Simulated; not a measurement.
# TiSe: relaxation and properties

Aim: for TiSe, relax cell and atoms and compute bands, density of states and charges.

Computed with an electronic-structure code (DFT r2SCAN, scalar-relativistic, plane waves, PAW, unless a step's input says otherwise).

### Step 1. Starting point

Symmetry: P6_3/mmc, No. 194, hexagonal system. Conventional cell: a = 3.559 Å, b = 3.559 Å, c = 6.220 Å, α = 90.00°, β = 90.00°, γ = 120.00°. Around Ti (site symmetry -3m) lie 6 Se at 2.58 Å. Se (site symmetry -6m2) is surrounded by 6 Ti at 2.58 Å.

Structure file:

```cif
data_structure
_symmetry_space_group_name_H-M 'P 1'
_symmetry_Int_Tables_number 1
_cell_length_a 3.5590
_cell_length_b 3.5590
_cell_length_c 6.2200
_cell_angle_alpha 90.000
_cell_angle_beta 90.000
_cell_angle_gamma 120.000
_cell_volume 68.23
loop_
_atom_site_label
_atom_site_type_symbol
_atom_site_fract_x
_atom_site_fract_y
_atom_site_fract_z
_atom_site_occupancy
Ti1 Ti 0.00000 0.00000 0.00000 1
Ti2 Ti 0.00000 0.00000 0.50000 1
Se1 Se 0.33333 0.66667 0.25000 1
Se2 Se 0.66667 0.33333 0.75000 1
```

The structure comes from the Crystallography Open Database.

### Step 2. Quick check of gap, pressure and forces

input.yaml

```yaml
crystal:
  lattice:
    - [3.5589980895, 0.0, 0.0]
    - [-1.7794990448, 3.0821827575, 0.0]
    - [0.0, 0.0, 6.22]
  atoms:
    - { symbol: Ti, position: [0.0, 0.0, 0.0], spin: 1.0 }
    - { symbol: Ti, position: [0.0, 0.0, 0.5], spin: 1.0 }
    - { symbol: Se, position: [0.3333333333, 0.6666666667, 0.25] }
    - { symbol: Se, position: [0.6666666667, 0.3333333333, 0.75] }
basis:
  ecutwfc: 500
kpoints:
  mp_grid: { grid: [6, 6, 4] }
hamiltonian:
  xc: r2scan
scf:
  occupations: { method: gaussian, width: 0.1 }
  lower_state_search: "off"
output:
  forces: true
  stress: true
  eigenvalues: true
  populations: true
magnetization:
  spin_polarized: true
```

Started as:

```
> dft run input.yaml --threads 1 --pin off --max-ram 2560MiB --backend cpu --events-out ev --progress --plain --runs-dir out
```

Log (excerpt; [...] marks lines left out):

```text
Warning: RAYON_NUM_THREADS=1 ignored (pool sized by the plan → 1); use --threads N
[...]
Pseudopotentials: kind: paw
Pseudopotential: Ti, paw, valence charge 12, recommended cutoff 500 eV (meta_gga), Ti.paw
Pseudopotential: Se, paw, valence charge 16, recommended cutoff 500 eV (meta_gga), Se.paw
Functional definition: r2SCAN
[...]
Crystal: 4 atoms, lattice volume = 68.230 Å³
Basis set: ecut = 500 eV, 1751 PW (Γ), exchange–correlation on 108×108×192 points (64 copies of the dense FFT grid, shifted against one another)
Bands: 35, of which v1, the nominal top of the filled ones, is band 28 counted from 1 (27 counted from 0)
Symmetry: 24 space group operations
Space group: P63/mmc (ITA 194), of the structure as read, at distance tolerance 4.1e-5 Å
Magnetic group: BNS 194.263 (UNI 1493), of the structure as read, at distance tolerance 4.1e-5 Å
k-points: 21 of 144
[...]
Starting moments: Σ|m| = 2 μB on 2 of 4 sites
[...]
SCF iter   1: F=-15964.066235 eV  HF=-15971.128692 eV  |F-HF|=7.06e0  |Δ(HF+E_count)|=         —  Δρ=5.03e-2 (↑4.13e-2 ↓5.03e-2)  dr2=8.58e0  dr2_τ=5.48e-2  dr2_m=8.34e-2  M=1.780 μB ∫|m|=2.015 μB  β_m=0.30  ethr=3.10e-3  ⟨swp⟩=5.3  Hψ=5025  notcnv=0
[...]
spin=Collinear: Kerker preconditioning applied to the charge; magnetization (m = ρ↑ − ρ↓) channel mixes plain (no charge-response kernel on spin).
[...]
this state was not tested for a lower state beside it, because the mixer in use, unlike msr1, does not test its closes by its own steps (another_mixer; see scf.mixing.algorithm and scf.lower_state_search)
SCF converged after 16 iterations
Magnetization: 1.7471 μB (28.8735 up, 27.1265 down)
Absolute magnetization: 1.8287 μB (∫|ρ↑−ρ↓|, with the PAW one-centre terms)
Spin contamination: 0.0419 ħ² per cell (⟨S²⟩ above its minimum at these occupations)
Per-site moments (μB) at R_I (Å): [(0.6716620604089526, 1.0629526162082796), (0.6716620604089518, 1.0629526162082796), (-0.008013412349211161, 1.0629526162082796), (-0.008013412349211145, 1.0629526162082796)]
Free energy (F): -15969.782294 eV
[...]
E sigma→0 (E₀):  -15969.773769 eV
Entropy (-TS):   -0.017051 eV (-4.263 meV/atom)
Fermi energy:    14.943352 eV
[...]
--- Forces (eV/Å), atoms counted from 1 ---
  atom   1  Ti    -0.00000000    -0.00000000     0.00000000
  atom   2  Ti    -0.00000000    -0.00000000     0.00000000
  atom   3  Se     0.00000000    -0.00000000    -0.00000000
  atom   4  Se    -0.00000000     0.00000000     0.00000000
[...]
--- Stress (GPa, compression-positive) ---
        4.544159       0.000000      -0.000000
        0.000000       4.544159      -0.000000
       -0.000000      -0.000000       9.747198
  P = ⅓ Tr σ = 6.2785 GPa (62.785 kbar)
--- Band table (eV; the first three rows and the last of 42) ---
[...]
--- Löwdin populations: 4 sites ---
  site symbol       q [e]    m [muB]
     0     Ti     11.5095     0.8960
     1     Ti     11.5095     0.8960
     2     Se     16.3483    -0.0443
     3     Se     16.3483    -0.0443
  spilling = 0.005079 (of n_electrons = 56.000000)
```

It took 12 s on 1 thread of Intel Xeon 6975P-C (Granite Rapids), shared host; peak memory 0.59 GiB.

By site:

```csv
atom,moment in the atom's sphere (μB),Löwdin electrons
Ti1,0.67,11.51
Ti2,0.67,11.51
Se3,-0.01,16.35
Se4,-0.01,16.35
```

The Löwdin counts miss 0.28 of the 56 electrons, which the atomic orbitals do not span, so they are no charges.

Read-out: pressure 6.3 GPa, largest force 0.00 eV/Å, gap on this mesh none (metal). By this gap the next run takes a mesh of 15×15×8.

### Step 3. The relaxation

input.yaml

```yaml
crystal:
  lattice:
    - [3.5589980895, 0.0, 0.0]
    - [-1.7794990448, 3.0821827575, 0.0]
    - [0.0, 0.0, 6.22]
  atoms:
    - { symbol: Ti, position: [0.0, 0.0, 0.0], spin: 0.74 }
    - { symbol: Ti, position: [0.0, 0.0, 0.5], spin: 0.74 }
    - { symbol: Se, position: [0.3333333333, 0.6666666667, 0.25] }
    - { symbol: Se, position: [0.6666666667, 0.3333333333, 0.75] }
basis:
  ecutwfc: 500
kpoints:
  mp_grid: { grid: [15, 15, 8] }
hamiltonian:
  xc: r2scan
scf:
  occupations: { method: gaussian, width: 0.1 }
output:
  forces: true
  stress: true
  eigenvalues: true
  populations: true
magnetization:
  spin_polarized: true
relax:
  adjacent_minimum: "off"
  f_tol: 0.005
  max_steps: 80
  cell: { stress_tol: 0.05 }
```

Started as:

```
> dft run input.yaml --threads 1 --pin off --max-ram 2560MiB --backend cpu --events-out ev --progress --plain --runs-dir out
```

Log:

```text
Warning: RAYON_NUM_THREADS=1 ignored (pool sized by the plan → 1); use --threads N
Engine: dft, x86_64-unknown-linux-gnu
Pseudopotentials: kind: paw
Pseudopotential: Ti, paw, valence charge 12, recommended cutoff 500 eV (meta_gga), Ti.paw
Pseudopotential: Se, paw, valence charge 16, recommended cutoff 500 eV (meta_gga), Se.paw
Functional definition: r2SCAN
  parameter k0 = 0.174
  parameter k1 = 0.065
  parameter a1 = 4.9479
  exchange = r2scan_x(k0 = k0, k1 = k1, a1 = a1)
  correlation = r2scan_c
Crystal: 4 atoms, lattice volume = 68.230 Å³
Basis set: ecut = 500 eV, 1751 PW (Γ), exchange–correlation on 108×108×192 points (64 copies of the dense FFT grid, shifted against one another)
Bands: 35, of which v1, the nominal top of the filled ones, is band 28 counted from 1 (27 counted from 0)
Symmetry: 24 space group operations
Space group: P63/mmc (ITA 194), of the structure as read, at distance tolerance 4.1e-5 Å
Magnetic group: BNS 194.263 (UNI 1493), of the structure as read, at distance tolerance 4.1e-5 Å
k-points: 135 of 1800
Non-local potential: Ti, projectors of the file, l = 0: 3, l = 1: 2, l = 2: 3, l = 3: 1
Non-local potential: Se, projectors of the file, l = 0: 2, l = 1: 2, l = 2: 3, l = 3: 1
PAW form: soft (Blöchl's): semilocal exchange-correlation on the pseudo side does not see the compensation charge
PAW frozen core: Ti, regenerated for the run's functional (the file was generated under x = pbe(κ = 0.804, μ = 0.2195149727645171), c = pbe(β = 0.06672455060314922))
PAW frozen core: Se, regenerated for the run's functional (the file was generated under x = pbe(κ = 0.804, μ = 0.2195149727645171), c = pbe(β = 0.06672455060314922))
PAW one-centre angular grid: Ti, 590 points (default); XC on 160 Gauss nodes
PAW one-centre angular grid: Se, 590 points (default); XC on 160 Gauss nodes
Initial density: superposition of atomic densities (chi_scale 0.1, normalization cell, long waves kept (reshape's long-wave potential 0.00 eV rms))
Starting moments: Σ|m| = 1.48 μB on 2 of 4 sites
Initial wavefunctions: pseudopotential atomic-orbital guess
Functional: x = r2scan, c = r2scan; τ floored in thin density (d = 2e-4 eV/Å³)
SCF iter   1: F=—  HF=-15968.496459 eV  |F-HF|=—  |Δ(HF+E_count)|=         —  Δρ=3.38e-2 (↑3.28e-2 ↓3.38e-2)  dr2=4.30e0  dr2_τ=2.30e-2  dr2_m=2.15e-2  M=1.302 μB ∫|m|=1.409 μB  β_m=1.00  ethr=3.10e-3  ⟨swp⟩=5.3  Hψ=30674  notcnv=0
Mixer restart at iter 1: flushing history
preconditioner: auto → Kerker (q_TF=auto, 2.640 Å⁻¹)  [metal: Δε(μ)=0.006 eV  Ē_g=7.925 eV  σ=0.100 eV  W_gap=0.04  n_scr=22 (ndim 8)  ℏωp=20.1 eV  f_vac=0.000  D(μ)=3.50/eV (n_scr^D=36)]
spin=Collinear: Kerker preconditioning applied to the charge; magnetization (m = ρ↑ − ρ↓) channel mixes plain (no charge-response kernel on spin).
SCF iter   2: F=—  HF=-15969.571308 eV  |F-HF|=—  |Δ(HF+E_count)|=    1.07e0  Δρ=2.31e-2 (↑2.31e-2 ↓2.17e-2)  dr2=2.00e0  dr2_τ=4.47e-3  dr2_m=7.21e-3  M=1.401 μB ∫|m|=1.508 μB  β_m=0.50  ethr=3.10e-3  ⟨swp⟩=2.0  Hψ=13620  notcnv=0  defer=313  κ⁻¹=1.0e0(r=1)
SCF iter   3: F=—  HF=-15969.781005 eV  |F-HF|=—  |Δ(HF+E_count)|=   2.10e-1  Δρ=9.83e-3 (↑8.99e-3 ↓9.83e-3)  dr2=2.04e-1  dr2_τ=1.23e-3  dr2_m=8.10e-3  M=1.592 μB ∫|m|=1.727 μB  β_m=1.00  ethr=3.10e-3  ⟨swp⟩=3.1  Hψ=14748  notcnv=0  defer=313  κ⁻¹=1.4e-2(r=2)
SCF iter   4: F=—  HF=-15969.715091 eV  |F-HF|=—  |Δ(HF+E_count)|=         —  Δρ=7.38e-3 (↑5.15e-3 ↓7.38e-3)  dr2=6.44e-2  dr2_τ=1.05e-3  dr2_m=4.77e-3  M=1.791 μB ∫|m|=1.913 μB  β_m=1.00  ethr=3.63e-4  ⟨swp⟩=2.2  Hψ=14494  notcnv=0  defer=303
Mixer restart at iter 4: flushing history
SCF iter   5: F=—  HF=-15969.748978 eV  |F-HF|=—  |Δ(HF+E_count)|=   3.39e-2  Δρ=4.68e-3 (↑3.94e-3 ↓4.68e-3)  dr2=3.88e-2  dr2_τ=3.92e-4  dr2_m=6.38e-4  M=1.830 μB ∫|m|=1.955 μB  β_m=1.00  ethr=1.15e-4  ⟨swp⟩=2.0  Hψ=11565  notcnv=0  defer=303  κ⁻¹=1.0e0(r=1)
SCF iter   6: F=—  HF=-15969.780594 eV  |F-HF|=—  |Δ(HF+E_count)|=   3.16e-2  Δρ=1.93e-3 (↑1.93e-3 ↓1.88e-3)  dr2=7.98e-3  dr2_τ=7.08e-5  dr2_m=8.11e-4  M=1.844 μB ∫|m|=1.974 μB  β_m=1.00  ethr=6.93e-5  ⟨swp⟩=2.0  Hψ=15513  notcnv=0  defer=303  κ⁻¹=1.6e-2(r=2)
SCF iter   7: F=—  HF=-15969.785893 eV  |F-HF|=—  |Δ(HF+E_count)|=   5.30e-3  Δρ=8.14e-4 (↑7.19e-4 ↓8.14e-4)  dr2=1.38e-3  dr2_τ=1.52e-5  dr2_m=6.77e-5  M=1.753 μB ∫|m|=1.871 μB  β_m=1.00  ethr=1.42e-5  ⟨swp⟩=2.0  Hψ=12360  notcnv=0  defer=303  κ⁻¹=3.4e-3(r=3)
SCF iter   8: F=—  HF=-15969.785504 eV  |F-HF|=—  |Δ(HF+E_count)|=   3.89e-4  Δρ=4.83e-4 (↑4.83e-4 ↓4.74e-4)  dr2=4.51e-4  dr2_τ=4.54e-6  dr2_m=1.26e-5  M=1.727 μB ∫|m|=1.841 μB  β_m=1.00  ethr=2.47e-6  ⟨swp⟩=2.0  Hψ=11847  notcnv=0  defer=303  κ⁻¹=2.1e-3(r=4)
SCF iter   9: F=—  HF=-15969.786088 eV  |F-HF|=—  |Δ(HF+E_count)|=   5.84e-4  Δρ=4.42e-4 (↑4.42e-4 ↓3.31e-4)  dr2=1.06e-4  dr2_τ=3.67e-6  dr2_m=6.09e-5  M=1.744 μB ∫|m|=1.858 μB  β_m=1.00  ethr=8.05e-7  ⟨swp⟩=2.0  Hψ=17076  notcnv=0  defer=303  κ⁻¹=3.3e-4(r=5)
SCF iter  10: F=—  HF=-15969.786393 eV  |F-HF|=—  |Δ(HF+E_count)|=   3.05e-4  Δρ=2.62e-4 (↑2.62e-4 ↓1.39e-4)  dr2=7.75e-5  dr2_τ=9.24e-7  dr2_m=1.02e-5  M=1.765 μB ∫|m|=1.881 μB  β_m=1.00  ethr=1.89e-7  ⟨swp⟩=2.0  Hψ=17062  notcnv=0  defer=303  κ⁻¹=1.7e-4(r=6)
SCF iter  11: F=—  HF=-15969.786403 eV  |F-HF|=—  |Δ(HF+E_count)|=   1.05e-5  Δρ=8.42e-5 (↑7.69e-5 ↓8.42e-5)  dr2=8.55e-6  dr2_τ=1.52e-7  dr2_m=1.11e-6  M=1.772 μB ∫|m|=1.888 μB  β_m=1.00  ethr=1.38e-7  ⟨swp⟩=2.0  Hψ=17116  notcnv=0  defer=303  κ⁻¹=6.2e-5(r=7)
SCF iter  12: F=—  HF=-15969.786409 eV  |F-HF|=—  |Δ(HF+E_count)|=   5.46e-6  Δρ=4.97e-5 (↑4.60e-5 ↓4.97e-5)  dr2=2.48e-6  dr2_τ=5.48e-8  dr2_m=2.70e-7  M=1.769 μB ∫|m|=1.887 μB  β_m=1.00  ethr=1.53e-8  ⟨swp⟩=2.0  Hψ=17054  notcnv=0  defer=303  κ⁻¹=2.2e-5(r=8)
SCF iter  13: F=—  HF=-15969.786410 eV  |F-HF|=—  |Δ(HF+E_count)|=   1.64e-6  Δρ=2.15e-5 (↑2.15e-5 ↓1.81e-5)  dr2=4.00e-7  dr2_τ=1.07e-8  dr2_m=7.63e-8  M=1.767 μB ∫|m|=1.884 μB  β_m=1.00  ethr=4.42e-9  ⟨swp⟩=2.0  Hψ=17132  notcnv=0  defer=303  κ⁻¹=4.2e-6(r=8)
SCF iter  14: F=—  HF=-15969.786411 eV  |F-HF|=—  |Δ(HF+E_count)|=   4.88e-7  Δρ=7.94e-6 (↑5.91e-6 ↓7.94e-6)  dr2=6.76e-8  dr2_τ=1.07e-9  dr2_m=7.43e-9  M=1.767 μB ∫|m|=1.884 μB  β_m=1.00  ethr=7.13e-10  ⟨swp⟩=2.0  Hψ=17123  notcnv=0  defer=303  κ⁻¹=6.8e-6(r=8)
SCF iter  15: F=—  HF=-15969.786411 eV  |F-HF|=—  |Δ(HF+E_count)|=   2.27e-7  Δρ=4.66e-6 (↑4.43e-6 ↓4.66e-6)  dr2=2.82e-8  dr2_τ=5.58e-10  dr2_m=3.56e-9  M=1.767 μB ∫|m|=1.884 μB  β_m=1.00  ethr=1.21e-10  ⟨swp⟩=2.0  Hψ=17091  notcnv=0  defer=303  κ⁻¹=7.9e-6(r=8)
SCF iter  16: F=—  HF=-15969.786411 eV  |F-HF|=—  |Δ(HF+E_count)|=   6.54e-8  Δρ=2.13e-6 (↑1.71e-6 ↓2.13e-6)  dr2=5.04e-9  dr2_τ=5.92e-11  dr2_m=3.64e-10  M=1.767 μB ∫|m|=1.884 μB  β_m=1.00  ethr=5.04e-11  ⟨swp⟩=2.0  Hψ=17120  notcnv=0  defer=303  κ⁻¹=3.4e-6(r=8)
SCF iter  17: F=—  HF=-15969.786411 eV  |F-HF|=—  |Δ(HF+E_count)|=   2.27e-8  Δρ=3.36e-6 (↑2.21e-6 ↓3.36e-6)  dr2=2.97e-9  dr2_τ=2.46e-10  dr2_m=4.33e-9  M=1.767 μB ∫|m|=1.884 μB  β_m=1.00  ethr=9.00e-12  ⟨swp⟩=5.1  Hψ=33340  notcnv=0  κ⁻¹=5.1e-6(r=8)
SCF iter  18: F=-15969.786411 eV  HF=-15969.786411 eV  |F-HF|=2.74e-9  |Δ(HF+E_count)|=   4.53e-8  Δρ=1.79e-6 (↑1.79e-6 ↓9.33e-7)  dr2=2.16e-9  dr2_τ=6.78e-11  dr2_m=6.46e-10  M=1.767 μB ∫|m|=1.884 μB  ethr=5.31e-12  ⟨swp⟩=3.0  Hψ=25710  notcnv=0
SCF 1 converged in 18 iterations: F = -15969.786411 eV  dr2 = 2.16e-9
relax step   1: F+E_penalty+E_count = -15969.78641110 eV  Δ(F+E_penalty+E_count) = +0.000e0 eV  max|allowed force component| = 1.561e-17 eV/Å  Δτ_max = 0.0000 Å  P = +6.268 GPa  Ω = 68.230 Å³  (18 SCF iters, dr2 threshold 1.00e-7 eV, accepted)
[... 23 lines left out ...]
relax step   2: F+E_penalty+E_count = -15969.87007229 eV  Δ(F+E_penalty+E_count) = -8.366e-2 eV  max|allowed force component| = 1.099e-17 eV/Å  Δτ_max = 0.0000 Å  P = -0.633 GPa  Ω = 71.938 Å³  energy of the carried Pulay correction = -1.294e-3 eV  (13 SCF iters, dr2 threshold 4.00e-7 eV, accepted)
[... 16 lines left out ...]
relax step   3: F+E_penalty+E_count = -15969.87335045 eV  Δ(F+E_penalty+E_count) = -3.278e-3 eV  max|allowed force component| = 8.674e-18 eV/Å  Δτ_max = 0.0000 Å  P = +0.031 GPa  Ω = 71.687 Å³  energy of the carried Pulay correction = -1.217e-3 eV  (10 SCF iters, dr2 threshold 4.00e-7 eV, accepted)
[... 14 lines left out ...]
relax step   4: F+E_penalty+E_count = -15969.87351358 eV  Δ(F+E_penalty+E_count) = -1.631e-4 eV  max|allowed force component| = 2.515e-17 eV/Å  Δτ_max = 0.0000 Å  P = +0.073 GPa  Ω = 71.753 Å³  energy of the carried Pulay correction = -1.244e-3 eV  (8 SCF iters, dr2 threshold 6.35e-8 eV, accepted)
[... 14 lines left out ...]
relax step   5: F+E_penalty+E_count = -15969.87350599 eV  Δ(F+E_penalty+E_count) = +7.588e-6 eV  max|allowed force component| = 1.272e-17 eV/Å  Δτ_max = 0.0000 Å  P = +0.002 GPa  Ω = 71.837 Å³  energy of the carried Pulay correction = -1.274e-3 eV  (9 SCF iters, dr2 threshold 1.60e-8 eV, accepted)
[... 17 lines left out ...]
relax step   6: F+E_penalty+E_count = -15969.87494717 eV  Δ(F+E_penalty+E_count) = -1.441e-3 eV  max|allowed force component| = 1.156e-17 eV/Å  Δτ_max = 0.0000 Å  P = +0.014 GPa  Ω = 71.837 Å³  stress off target by 1.80e-2 GPa  SCF on the basis re-selected at this cell (its energy is not comparable with the rows above)  (12 SCF iters)
basis re-selected at this cell: Δ(F+E_penalty+E_count) = -1.441e-3 eV, ΔP = +0.012 GPa vs the last step (what re-selecting the basis moved, of the pressure what is left beyond the Pulay correction that the steps carried, after the strain that the cell walked since its last selection, with what the two solves' SCF thresholds leave and, on support functions, any second-order correction that the steps lacked; it is no measure of the basis error at this ecutwfc). This SCF's stress stands 1.80e-2 GPa from its target on what of the cell is left free (relax.cell.stress_tol is 5.00e-2 GPa) and its largest allowed force component is 1.16e-17 eV/Å (relax.f_tol is 5.00e-3 eV/Å): within both
SCF converged after 12 iterations
Stability not checked: this state was not tested for a lower state beside it, because the mixer in use, unlike msr1, does not test its closes by its own steps (another_mixer; see scf.mixing.algorithm and scf.lower_state_search)
Magnetization: 1.9930 μB (28.9965 up, 27.0035 down)
Absolute magnetization: 2.1280 μB (∫|ρ↑−ρ↓|, with the PAW one-centre terms)
Spin contamination: 0.0559 ħ² per cell (⟨S²⟩ above its minimum at these occupations)
Per-site moments (μB) at R_I (Å): [(0.7855858256655964, 1.0825605027221772), (0.7855858256655963, 1.0825605027221772), (-0.021050310937331347, 1.0825605027221772), (-0.02105031093733126, 1.0825605027221772)]
Free energy (F): -15969.874947 eV
Harris-Foulkes:  -15969.874947 eV  (|F-HF|=2.91e-11)
Internal energy: -15969.860422 eV  (E = F + TS)
E sigma→0 (E₀):  -15969.867685 eV
Entropy (-TS):   -0.014525 eV (-3.631 meV/atom)
Fermi energy:    14.016428 eV
--- Per-component energies (eV) ---
  E_band       = -998.672019
  E_kinetic    = 789.868256
  E_local      = -5885.077362  (includes V_loc(G=0)·N_el)
  E_nonlocal   = -1170.674144
  E_hartree    = 2835.354286
  E_xc         = -385.864326
  E_vxc        = -481.286051  (∫ρ·V_xc dr)
  E_paw        = -5966.534190  (= ΣΔE_a)
  E_vpaw       = 49.380901  (= ΣTr[D̂ρ^β])
  E_aug_tail   = -0.000236  (compensation charges beyond the density's cutoff)
  E_vtau       = 28.407981  (kinetic-family band-sum trace: ∫τ·v_τ [+ j·A + Jᵃ·Aᵃ] dr)
  E_ewald      = -6182.896251
  E_core_change = -4.036455  (= ΣΔE_core)
  E_smearing   = -0.014525  (= −TS)
  E_closure    = -0.000000  (closes the sum)
  Σ components = -15969.874947   (vs F -15969.874947, Δ=0.00e0)
--- Forces (eV/Å), atoms counted from 1 ---
  atom   1  Ti    -0.00000000     0.00000000     0.00000000
  atom   2  Ti    -0.00000000    -0.00000000     0.00000000
  atom   3  Se    -0.00000000     0.00000000     0.00000000
  atom   4  Se     0.00000000    -0.00000000     0.00000000
  max |Σ_I F_I| component: 6.31e-30 eV/Å
--- Stress (GPa, compression-positive) ---
        0.011889      -0.000000       0.000000
       -0.000000       0.011889      -0.000000
        0.000000      -0.000000       0.017955
  P = ⅓ Tr σ = 0.0139 GPa (0.139 kbar)
--- Band table (eV; the first three rows and the last of 270) ---
  k-point 0 ↑: bands = ["-46.3015", "-46.2888", "-35.8206", "-35.8206", "-35.8203", "-35.8203", "-35.8141", "-35.8137", "-35.8002", "-35.8002", "-35.8000", "-35.8000", "-21.6046", "-21.6046", "-21.5880", "-21.5880", "-21.5364", "-21.3731", "-2.4342", "-1.1658", "5.9856", "9.6988", "9.6988", "11.0615", "12.0379", "12.0379", "12.0548", "12.9825", "12.9825", "13.2826", "13.2826", "14.5184", "14.5184", "15.8675", "17.2096"]
[... 3 lines left out ...]
--- Relaxed structure (5 steps of the walk, 5 accepted, 1 SCFs on fresh bases) ---
  F+E_penalty+E_count = -15969.87494717 eV   max|allowed force component| = 1.156e-17 eV/Å   (the final SCF, on the basis selected at the relaxed cell)
  cell:  # Å, volume = 71.8371 Å³
    - [3.5853254732099558, 2.9081091830876728e-11, 4.4731294238215235e-34]
    - [-1.7926627366301628, 3.104982940620745, -4.173486569672582e-34]
    - [3.908805837588222e-34, -3.908805837588222e-34, 6.452987176603091]
  atoms:
    - { symbol: Ti, position: [7.531018696375395e-34, -6.085867278329411e-35, 2.914974008399225e-34] }
    - { symbol: Ti, position: [-1.5305873746456725e-34, -7.387657069485852e-35, 0.5] }
    - { symbol: Se, position: [0.33333333333333337, 0.666666666666667, 0.25] }
    - { symbol: Se, position: [0.6666666666666669, 0.3333333333333334, 0.7500000000000001] }
--- Löwdin populations: 4 sites ---
  site symbol       q [e]    m [muB]
     0     Ti     11.4608     1.0369
     1     Ti     11.4608     1.0369
     2     Se     16.4029    -0.0643
     3     Se     16.4029    -0.0643
  spilling = 0.004868 (of n_electrons = 56.000000)
```

Run time: 4.4 min. Hardware: 1 thread of Intel Xeon 6975P-C (Granite Rapids), shared host; peak memory 1 GiB.

The steps of the relaxation:

| step | E - E(step 1) (eV/cell) | largest force component (eV/Å) | pressure (GPa) | volume (Å³) |
| --- | --- | --- | --- | --- |
| 1 | 0.0000 | 0.0000 | 6.27 | 68.23 |
| 2 | -0.0837 | 0.0000 | -0.63 | 71.94 |
| 3 | -0.0869 | 0.0000 | 0.03 | 71.69 |
| 4 | -0.0871 | 0.0000 | 0.07 | 71.75 |
| 5 | -0.0871 | 0.0000 | 0.00 | 71.84 |
| 6 | -0.0885 | 0.0000 | 0.01 | 71.84 |

Step 1 is the start. Step 6 repeats the geometry before it on a plane-wave basis chosen anew for that cell, so its energy need not be comparable with the rows above.

|  | before | after | change |
| --- | --- | --- | --- |
| a (Å) | 3.559 | 3.585 | +0.7 % |
| b (Å) | 3.559 | 3.585 | +0.7 % |
| c (Å) | 6.220 | 6.453 | +3.7 % |
| volume (Å³/atom) | 17.06 | 17.96 | +5.3 % |
| shortest distance (Å) | 2.577 | 2.624 | +1.8 % |
| space group (0.01 Å) | P6_3/mmc | P6_3/mmc | same |

Forces and stress were held to the start's 24 operations: a distortion of lower symmetry was not tested.

By site:

```csv
atom,moment in the atom's sphere (μB),Löwdin electrons
Ti1,0.79,11.46
Ti2,0.79,11.46
Se3,-0.02,16.40
Se4,-0.02,16.40
```

The Löwdin counts miss 0.27 of the 56 electrons, which the atomic orbitals do not span, so they are no charges.

(Continued in part 2 of 2.)
